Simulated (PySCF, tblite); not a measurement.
# C11H14O2: NMR shifts, part 1 of 2

Wanted: NMR shifts for C11H14O2 (`CC(C)(C)OC(=O)c1ccccc1`).

Computed with tblite 0.8.0 and PySCF 2.14.0 and routines of our own; the level stands in each step. Atoms count from 0.

**The experiment to reproduce.**

Pretsch, Buehlmann, Badertscher, Structure Determination of Organic Compounds, 4th ed. (2009) reports, for a solution: 13C shift of C1 against TMS 80.7 ppm; 13C shift of C0, C2, C3 against TMS 28.2 ppm; 1H shift of H13, H14, H15, H16, H17 and 4 more against TMS 1.58 ppm.

How close the calculation comes is told below.

### 1 The starting structure

27 atoms, charge 0, multiplicity 1; geometry from: force field, distance geometry or constructed start.

### 2 Optimising the geometry with GFN2-xTB

The job: settings as JSON, then the geometry in Å.

```
{"job": {"kind": "relax", "xc": "GFN2-xTB", "basis": "xTB"}, "charge": 0, "multiplicity": 1}
C     -2.352500     0.017000    -1.755900
C     -2.066200    -0.242700    -0.280600
C     -2.730700     0.784500     0.638600
C     -2.591800    -1.636700     0.084600
O     -0.636200    -0.317100    -0.021700
C      0.156100     0.757500    -0.246700
O     -0.191500     1.854700    -0.654500
C      1.577000     0.430100     0.087400
C      1.966600    -0.837700     0.552800
C      3.302800    -1.092500     0.849200
C      4.260300    -0.092600     0.675900
C      3.879900     1.165000     0.213800
C      2.539300     1.427400    -0.076700
H     -2.060100     1.027800    -2.058700
H     -3.427300    -0.084500    -1.973600
H     -1.800100    -0.674800    -2.385400
H     -2.442600     0.634400     1.683200
H     -2.448800     1.806700     0.378000
H     -3.828100     0.728600     0.571900
H     -2.362300    -1.881500     1.138700
H     -3.675800    -1.714300    -0.054300
H     -2.104500    -2.411400    -0.516600
H      1.238800    -1.625700     0.699500
H      3.599900    -2.076900     1.208300
H      5.306400    -0.290400     0.908700
H      4.622200     1.946100     0.083900
H      2.257300     2.415000    -0.444100
```

The run is started by

```
OMP_NUM_THREADS=2 python large_run.py task.json out
```

The driver reads the jobs from task.json and runs them one after another.

What it wrote:

```text
step      E/eV     max force
  0   -1056.73619    1.284
  1   -1056.79087    1.013
  2   -1056.80964    0.459
  3   -1056.81910    0.216
  4   -1056.82504    0.178
  5   -1056.82806    0.152
  6   -1056.83132    0.118
  7   -1056.83335    0.098
  8   -1056.83511    0.082
  9   -1056.83660    0.074
 10   -1056.83777    0.083
 11   -1056.83860    0.072
 12   -1056.83936    0.056
 13   -1056.84023    0.075
 14   -1056.84112    0.065
 15   -1056.84182    0.059
 16   -1056.84227    0.045
 17   -1056.84259    0.034
 18   -1056.84283    0.033
 19   -1056.84299    0.025
 20   -1056.84310    0.025
 21   -1056.84321    0.024
 22   -1056.84337    0.028
 23   -1056.84353    0.026
 24   -1056.84364    0.017
```

Hardware: 2 threads of AMD EPYC 7B13, shared host.

Step by step:

```csv
step,energy from step 0 (eV),largest force (eV/Å)
0,0.0000,1.2840
1,-0.0547,1.0133
2,-0.0734,0.4590
3,-0.0829,0.2160
4,-0.0888,0.1778
5,-0.0919,0.1523
6,-0.0951,0.1184
7,-0.0972,0.0981
8,-0.0989,0.0826
9,-0.1004,0.0736
10,-0.1016,0.0832
11,-0.1024,0.0724
12,-0.1032,0.0564
13,-0.1040,0.0753
14,-0.1049,0.0644
15,-0.1056,0.0590
16,-0.1061,0.0452
17,-0.1064,0.0340
18,-0.1066,0.0326
20,-0.1069,0.0246
21,-0.1070,0.0244
22,-0.1072,0.0280
23,-0.1073,0.0265
24,-0.1074,0.0168
```

Close pairs (by a distance rule), those that changed most:

```csv
bond,before (Å),after (Å),change (Å)
O4–C5,1.354,1.332,-0.022
C3–H19,1.106,1.087,-0.019
C0–H14,1.101,1.086,-0.015
C11–C12,1.397,1.382,-0.015
C2–H18,1.101,1.087,-0.014
C7–C8,1.406,1.392,-0.014
C5–O6,1.221,1.209,-0.012
C12–H26,1.091,1.079,-0.011
```

The next job starts from the end point, and lists it.

### 3 Relaxing the molecule at PBE0-D3(BJ)/def2-SVP

The job: settings as JSON, then the geometry in Å.

```
{"job": {"xc": "PBE0", "basis": "def2-SVP", "d3": "d3bj", "grid": 1, "kind": "geom"}, "charge": 0, "multiplicity": 1}
C     -2.337260     0.038497    -1.746469
C     -2.067939    -0.255971    -0.270899
C     -2.712654     0.800650     0.626294
C     -2.566755    -1.654411     0.099251
O     -0.642293    -0.319373    -0.024774
C      0.148913     0.730705    -0.236683
O     -0.212775     1.810850    -0.641241
C      1.567211     0.415375     0.089219
C      1.955033    -0.838242     0.553514
C      3.284478    -1.083111     0.842894
C      4.231664    -0.085578     0.672038
C      3.849340     1.163945     0.210284
C      2.521809     1.414600    -0.080015
H     -2.010015     1.044069    -1.996067
H     -3.401518    -0.047716    -1.947166
H     -1.800695    -0.671015    -2.373263
H     -2.437341     0.627598     1.664945
H     -2.381074     1.794155     0.336532
H     -3.793978     0.746665     0.533975
H     -2.338344    -1.868169     1.140600
H     -3.640853    -1.719086    -0.048937
H     -2.077394    -2.401515    -0.521000
H      1.212802    -1.610213     0.683832
H      3.584575    -2.056283     1.202532
H      5.269417    -0.281855     0.899106
H      4.586226     1.942246     0.077435
H      2.197482     2.379038    -0.440411
```

What it wrote:

```text
step   0  E = -577.01469581  max force = 0.012724
step   1  E = -577.01672583  max force = 0.001683
step   2  E = -577.01676151  max force = 0.000803
step   3  E = -577.01674564  max force = 0.001082
step   4  E = -577.01676152  max force = 0.000323
optimisation converged
```

Run time: 58 s. Hardware: 2 threads of AMD EPYC 7B13, shared host; peak memory 1.5 GiB.

The steps of the relaxation:

```csv
step,energy from step 0 (eV),largest force component (eV/Å)
0,0.0000,0.6543
1,-0.0552,0.0865
2,-0.0562,0.0413
3,-0.0558,0.0556
4,-0.0562,0.0166
```

Distances of close pairs at the start and the end, largest changes first:

```csv
bond,before (Å),after (Å),change (Å)
C0–H14,1.086,1.100,+0.013
C2–H18,1.087,1.100,+0.013
C3–H20,1.086,1.099,+0.013
C10–H24,1.080,1.093,+0.012
C3–H19,1.087,1.100,+0.012
C9–H23,1.080,1.092,+0.012
C11–H25,1.080,1.092,+0.012
C3–H21,1.087,1.100,+0.012
```

The final coordinates are the input of the step that follows.

```csv
at the end point,value
point group (found at 0.08 Å tolerance),Cs
"rotational constants (GHz, main isotopes)","1.922, 0.436, 0.386"
dipole moment (D),1.82
```

### 4 NMR shifts: GIAO PBE0/pcSseg-2

The job: settings as JSON, then the geometry in Å.

```
{"job": {"kind": "nmr", "xc": "PBE0", "basis": "pcSseg-2", "pop": true}, "charge": 0, "multiplicity": 1}
C     -2.593709     0.140626    -1.739291
C     -2.341481    -0.160953    -0.266828
C     -2.978490     0.876231     0.650351
C     -2.826035    -1.558796     0.086404
O     -0.910967    -0.235512    -0.015598
C     -0.108509     0.813418    -0.194098
O     -0.464396     1.903588    -0.573783
C      1.309604     0.488438     0.134973
C      1.703434    -0.773610     0.592552
C      3.042108    -1.019022     0.886282
C      3.989966    -0.008169     0.723644
C      3.599395     1.251396     0.266892
C      2.262555     1.499687    -0.026273
H     -2.244911     1.146726    -2.002020
H     -3.670951     0.072241    -1.950789
H     -2.073284    -0.594002    -2.371772
H     -2.719530     0.665986     1.698862
H     -2.642836     1.889279     0.397833
H     -4.073071     0.829715     0.552685
H     -2.603589    -1.789251     1.138422
H     -3.911968    -1.634752    -0.066248
H     -2.329954    -2.309488    -0.545725
H      0.951178    -1.553790     0.714036
H      3.349272    -2.004224     1.244466
H      5.039998    -0.203259     0.954526
H      4.342011     2.042235     0.139410
H      1.926016     2.474652    -0.384150
```

With the program's defaults for keys left out, this is: GIAO PBE0/pcSseg-2 NMR shielding, non-relativistic, gas phase.

What it wrote:

```text
start: PBE on a coarse grid of 21727 points
cycle   1  E = -577.2736373590  dE =  1.612e+00  |g| = 1.192e+00  |ddm| = 3.737e+00
cycle   2  E = -576.2842080646  dE =  9.894e-01  |g| = 2.461e+00  |ddm| = 4.958e+00
cycle   3  E = -577.4668235119  dE = -1.183e+00  |g| = 7.005e-01  |ddm| = 4.445e+00
cycle   4  E = -577.5636640974  dE = -9.684e-02  |g| = 1.773e-01  |ddm| = 5.780e-01
cycle   5  E = -577.5662556828  dE = -2.592e-03  |g| = 1.246e-01  |ddm| = 1.903e-01
cycle   6  E = -577.5693660663  dE = -3.110e-03  |g| = 2.213e-02  |ddm| = 8.684e-02
cycle   7  E = -577.5694477110  dE = -8.164e-05  |g| = 1.128e-02  |ddm| = 2.536e-02
cycle   8  E = -577.5694823126  dE = -3.460e-05  |g| = 3.090e-03  |ddm| = 1.068e-02
final grid: 200195 points
cycle   9  E = -577.6117825269  dE = -8.833e-03  |g| = 6.680e-02  |ddm| = 6.235e-01
cycle  10  E = -577.6106812080  dE =  1.101e-03  |g| = 1.027e-01  |ddm| = 1.196e-01
cycle  11  E = -577.6126207427  dE = -1.940e-03  |g| = 1.568e-02  |ddm| = 7.709e-02
cycle  12  E = -577.6126546893  dE = -3.395e-05  |g| = 7.539e-03  |ddm| = 1.694e-02
cycle  13  E = -577.6126639020  dE = -9.213e-06  |g| = 1.578e-03  |ddm| = 5.142e-03
cycle  14  E = -577.6126659586  dE = -2.057e-06  |g| = 4.623e-04  |ddm| = 2.243e-03
cycle  15  E = -577.6126675533  dE = -1.595e-06  |g| = 1.442e-04  |ddm| = 1.145e-03
cycle  16  E = -577.6126676814  dE = -1.281e-07  |g| = 6.224e-05  |ddm| = 7.593e-04
converged SCF energy = -577.6126676814

GIAO shielding tensors (ppm)
atom      isotropic    diamagn.    paramagn.     s11        s22        s33       span
  0 C      157.302     244.287     -86.984    138.356    149.079    184.472     46.116
  1 C      101.937     243.109    -141.171     75.181     80.369    150.262     75.081
  2 C      157.220     243.939     -86.719    138.356    149.015    184.287     45.931
  3 C      150.714     240.907     -90.193    132.417    136.641    183.084     50.667
  4 O       96.697     403.073    -306.376    -41.126    125.930    205.288    246.414
  5 C       10.962     258.509    -247.547    -83.367     53.022     63.231    146.597
  6 O      -78.095     403.446    -481.541   -353.122   -206.295    325.131    678.252
  7 C       42.679     250.950    -208.271    -56.320     27.583    156.774    213.095
  8 C       44.497     259.914    -215.417    -62.595     20.690    175.396    237.991
  9 C       47.354     254.708    -207.354    -66.288     34.432    173.919    240.207
 10 C       41.796     250.819    -209.023    -74.471     25.921    173.936    248.407
 11 C       46.792     253.441    -206.649    -66.391     32.661    174.105    240.496
 12 C       42.560     257.618    -215.058    -71.348     19.703    179.325    250.673
 13 H       28.338      32.141      -3.803     22.982     28.824     33.208     10.227
 14 H       30.232      28.179       2.053     26.656     27.765     36.275      9.619
 15 H       30.186      32.289      -2.103     27.225     28.051     35.282      8.057
 16 H       30.189      31.968      -1.780     27.260     28.042     35.265      8.005
 17 H       28.271      31.923      -3.651     22.876     28.782     33.155     10.279
 18 H       30.234      27.995       2.239     26.638     27.805     36.259      9.621
 19 H       29.719      31.375      -1.656     26.820     27.365     34.971      8.151
 20 H       30.169      27.974       2.195     26.615     28.006     35.886      9.271
 21 H       29.720      31.500      -1.780     26.822     27.361     34.977      8.155
 22 H       22.878      38.077     -15.199     18.019     21.007     29.609     11.590
 23 H       23.643      30.694      -7.051     20.065     23.399     27.464      7.399
 24 H       23.516      25.809      -2.293     20.348     23.302     26.898      6.550
 25 H       23.573      27.921      -4.347     20.038     23.598     27.085      7.047
 26 H       22.566      34.785     -12.219     18.338     21.025     28.335      9.997
```

Run time: 49 s. Hardware: 2 threads of AMD EPYC 7B13, shared host; peak memory 1.6 GiB.

Shifts follow as δ = σ(reference) − σ, with reference shieldings (ppm) from runs at the same level and on the same kind of geometry: 1H TMS 31.25, 13C TMS 184.1, 17O H2O 328.2. The references are single molecules in the gas phase, so shifts against H2O, NH3, PH3, H3PO4 or CFCl3 are not on the usual liquid scales and can be off by tens of ppm. Atoms listed in one row are averaged.

```csv
atoms,environment,σ (ppm),δ (ppm),measured
C5,ester carbonyl carbon,11.0,173.2,–
C10,aromatic CH,41.8,142.3,–
C7,substituted aromatic carbon,42.7,141.4,–
"C8, C12",aromatic CH,43.5,140.6,–
"C9, C11",aromatic CH,47.1,137.1,–
C1,fully substituted sp3 carbon bonded to O,101.9,82.2,80.7
"C0, C2, C3",methyl carbon,155.1,29.0,28.2
"H22, H26",hydrogen on an aromatic CH,22.72,8.52,–
H24,hydrogen on an aromatic CH,23.52,7.73,–
"H23, H25",hydrogen on an aromatic CH,23.61,7.64,–
"H13, H14, H15, H16, H17 and 4 more",hydrogen on a methyl carbon,29.67,1.57,1.58
O6,ester carbonyl oxygen,-78.1,406.2,–
O4,ester alkoxy oxygen,96.7,231.5,–
```

Measured data from: solution, not stated per compound (mostly CDCl3 or CCl4); Pretsch, Buehlmann, Badertscher, Structure Determination of Organic Compounds, 4th ed. (2009), against TMS.

Charges from the same density, by scheme (e):

```csv
atoms,Mulliken,IAO,Hirshfeld,ESP fit
"C0, C2, C3",-0.09,-0.44,-0.13,-0.69
C1,0.13,0.25,0.09,0.94
O4,-0.41,-0.36,-0.09,-0.51
C5,0.61,0.52,0.21,0.61
O6,-0.45,-0.49,-0.24,-0.52
C7,0.13,-0.06,-0.02,0.08
"C8, C12",-0.13,-0.13,-0.04,-0.19
"C9, C11",-0.03,-0.15,-0.05,-0.08
C10,0.02,-0.14,-0.04,-0.14
```

Mayer bond orders: C0–C1 1.02, C1–C2 1.02, C1–C3 0.99, C1–O4 0.76, O4–C5 1.15, C5–O6 1.85, C5–C7 0.95, C7–C8 1.38, C8–C9 1.46, C9–C10 1.40, C10–C11 1.39, C11–C12 1.45, C12–C7 1.45.

Ring of atoms C7, C8, C9, C10, C11, C12: NICS(0) -8.3, NICS(1) -10.0, NICS(1)zz -28.1 ppm (means of both faces).

(Continued in part 2 of 2.)
